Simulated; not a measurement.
This script for a charge-density difference against the sublattices of ZrNbB2, space group Amm2 with the Python package of the program (0.2.0) holds a mistake.

The script, `drho.py`:
```python
"""Density of ZrNbB2 less that of its sublattices."""

import dft
import numpy as np

XC = "PBEsol"
VDW = "d3bjatm"
OCCUPATIONS = "fixed"
MAX_ITERATIONS = 75
ECUT = 460
MESH = (7, 7, 7)

vectors0 = np.array([
    [3.19297, 0.0, 0.0],
    [0.0, 1.71343, 4.59196],
    [0.0, -1.71343, 4.59196],
])
sites = [
    ("Zr", (0.0, 0.14837, 0.14837)),
    ("Nb", (0.5, 0.86177, 0.86177)),
    ("B", (0.5, 0.54797, 0.54797)),
    ("B", (0.0, 0.44188, 0.44188)),
]


def build(cell):
    crystal = dft.Crystal(lattice=dft.Lattice.of(cell))
    for symbol, position in sites:
        crystal = crystal.atom(symbol, position)
    return crystal


def main() -> None:
    # one cutoff and one grid for all runs, so that the fields can be subtracted
    def solve(crystal):
        return (
            crystal.calculation()
            .functional(XC, dispersion=VDW)
            .occupations(OCCUPATIONS)
            .scf(max_iterations=MAX_ITERATIONS)
            .basis(ECUT, grid_basis="typed")
            .kpoints(*MESH)
            .density()
            .run(threads=1)
        )


    whole = solve(build(vectors0))
    difference = whole.density().channels[0].density_e_per_ang3.copy()
    binding = whole.report["free_energy_ev"]
    for element in ["Zr", "Nb", "B"]:
        part = dft.Crystal(lattice=dft.Lattice.of(vectors0))
        for symbol, position in sites:
            if symbol == element:
                part = part.atom(symbol, position)
        alone = solve(part)
        difference -= alone.density().channels[0].density_e_per_ang3
        binding -= alone.report["free_energy_ev"]
        print(f"{element} sublattice: {alone.report['n_electrons']:g} electrons, {alone.report['n_iterations']} iterations")

    voxel = abs(np.linalg.det(vectors0)) / difference.size
    print(f"energy of the crystal less its unpolarised sublattices: {binding / len(sites):.4f} eV/atom")
    print(f"net charge of the difference {difference.sum() * voxel:.5f} e, charge rearranged {0.5 * np.abs(difference).sum() * voxel:.3f} e")
    print(f"extremes {difference.min():.4f} and {difference.max():.4f} e/A^3")
    for (symbol, position) in sites:
        index = tuple(int(round(p * n)) % n for p, n in zip(position, difference.shape))
        print(f"  change of the pseudo-density at the grid point nearest {symbol}: {difference[index]:+.4f} e/A^3")
    profile = difference.mean(axis=(0, 1))
    print("planar mean along the third vector:", np.round(profile[:: max(len(profile) // 12, 1)], 4))


if __name__ == "__main__":
    main()
```

```console
$ python drho.py
Traceback (most recent call last):
  File "drho.py", line 73, in <module>
    main()
    ~~~~^^
  File "drho.py", line 48, in main
    whole = solve(build(vectors0))
  File "drho.py", line 44, in solve
    .run(threads=1)
     ~~~^^^^^^^^^^^
  ...
dft.RefusalError: inconsistent input (scf.occupations.method, magnetization): a σ = 0 step fill (method: fixed, or a smearing width below the step floor) cannot realise an odd electron count (31) without a locked total moment — the per-k integer fill puts the same N_el/2 bands in each spin channel; set magnetization.spin_polarized: true with magnetization.spin_locking.lock_magnetization: hard and an odd magnetization.initial_magnetization (the unpaired electron then fills one channel), or use a smearing method with a finite width, such as fermi_dirac
$ echo $?
1
```
(Library frames cut from the traceback.)

Why does it end like this?

The fault: fixed occupations with an odd electron count and no spin, which leaves one band half filled. The change:

```diff
--- before
+++ after
@@ -7,3 +7,2 @@
 VDW = "d3bjatm"
-OCCUPATIONS = "fixed"
 MAX_ITERATIONS = 75
@@ -38,3 +37,3 @@
             .functional(XC, dispersion=VDW)
-            .occupations(OCCUPATIONS)
+            .occupations(dft.OccupationsMethod.METHFESSEL_PAXTON, width=100 * dft.meV)
             .scf(max_iterations=MAX_ITERATIONS)
```

The mended script runs so:

`python drho.py` gives:
```text
Zr sublattice: 12 electrons, 7 iterations
Nb sublattice: 13 electrons, 7 iterations
B sublattice: 6 electrons, 7 iterations
energy of the crystal less its unpolarised sublattices: -4.4104 eV/atom
net charge of the difference -0.00000 e, charge rearranged 0.975 e
extremes -0.1991 and 0.1840 e/A^3
  change of the pseudo-density at the grid point nearest Zr: -0.0757 e/A^3
  change of the pseudo-density at the grid point nearest Nb: -0.0673 e/A^3
  change of the pseudo-density at the grid point nearest B: -0.0956 e/A^3
  change of the pseudo-density at the grid point nearest B: -0.1070 e/A^3
planar mean along the third vector: [-0.0009 -0.0013  0.0047  0.0142  0.0068 -0.0128 -0.0211 -0.0091  0.0094
  0.0147  0.0009 -0.0055]
```

What to keep in mind:
- No spin polarisation was allowed.
- Dispersion corrections can be off by several per cent in the lattices of metals, and by several GPa in the pressure at a fixed cell.
- The mesh is modest for a metal, so energies can be off by several to tens of meV an atom and pressures by half a GPa or more; differences at equal mesh fare better.
- The fields are valence quantities on the plane-wave grid; their values near the nuclei depend on the potentials.
- The structure comes from a database of computed cells and needn't be a stable or known phase.
- Charge moved counts every rearrangement, bonding and polarisation too, and is no transfer between atoms; the bare sublattices are artificial references. Values near the nuclei depend on the potentials.
- Finished in 9.5 s on 1 thread of Arm Neoverse V2, on a shared host, peak memory 0.45 GiB.
